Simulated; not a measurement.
**P in [Ne] 3s2 3p3: an all-electron calculation**

Wanted: eigenvalues, radial structure and energy terms of neutral phosphorus.

Program: a radial shooting solver on a logarithmic mesh, Libxc functionals. Level of theory: scalar-relativistic Kohn-Sham, XLYP, spin-unpolarised, spherical densities, finite nucleus. These are calculated values, not measurements, unless marked.

## Step 1: The atom as given

* element: phosphorus (Z = 15)
* charge: 0
* electrons: 15
* configuration: [Ne] 3s2 3p3
* nuclear rms radius: 3.1889 fm

Outer shells as boxes (Hund's rule):

P
```
[Ne] core
3s [↑↓]
3p [↑ ][↑ ][↑ ]
```

## Step 2: Self-consistent calculation

Input:

```text
Z 15
configuration [Ne] 3s2 3p3
relativity scalar-relativistic
functional xlyp
spin unpolarised
nucleus finite rms 3.1889 fm
c 137.035999084
```

On the command line:

```console
$ python run_ks.py task.json out
```

All runs below come from this command, one after another.

Q: Predict the outcome of this run.

**Answer**, as computed:

```
                        quantity                value
                    total energy   -342.19428 hartree
exchange-correlation share of it               6.81 %
                            −T/E               1.0032
          highest occupied level        3p, -5.387 eV
    most extended occupied level  3p, <r> = 2.39 bohr
 radius at density 0.001 e/bohr³            4.29 bohr
    maxima of the radial density                    3
         ionisation energy, NIST     10.487 (exp.) eV
```

What this shows: 3 principal shells are occupied and 3 maxima appear in the radial density. Relativity lifts −T/E to 1.003. The top level binds by 5.387 eV, 51 % of the NIST ionisation energy of 10.487 eV; the potential of a semilocal functional falls off too fast, so its top eigenvalue is too shallow. Spin polarisation and multiplet splitting are left out.

**Sources of the measured values.**

NIST reports: ionisation energy of P 10.4867 eV.

The run behind this needed 0.12 s on one thread (processor not recorded).
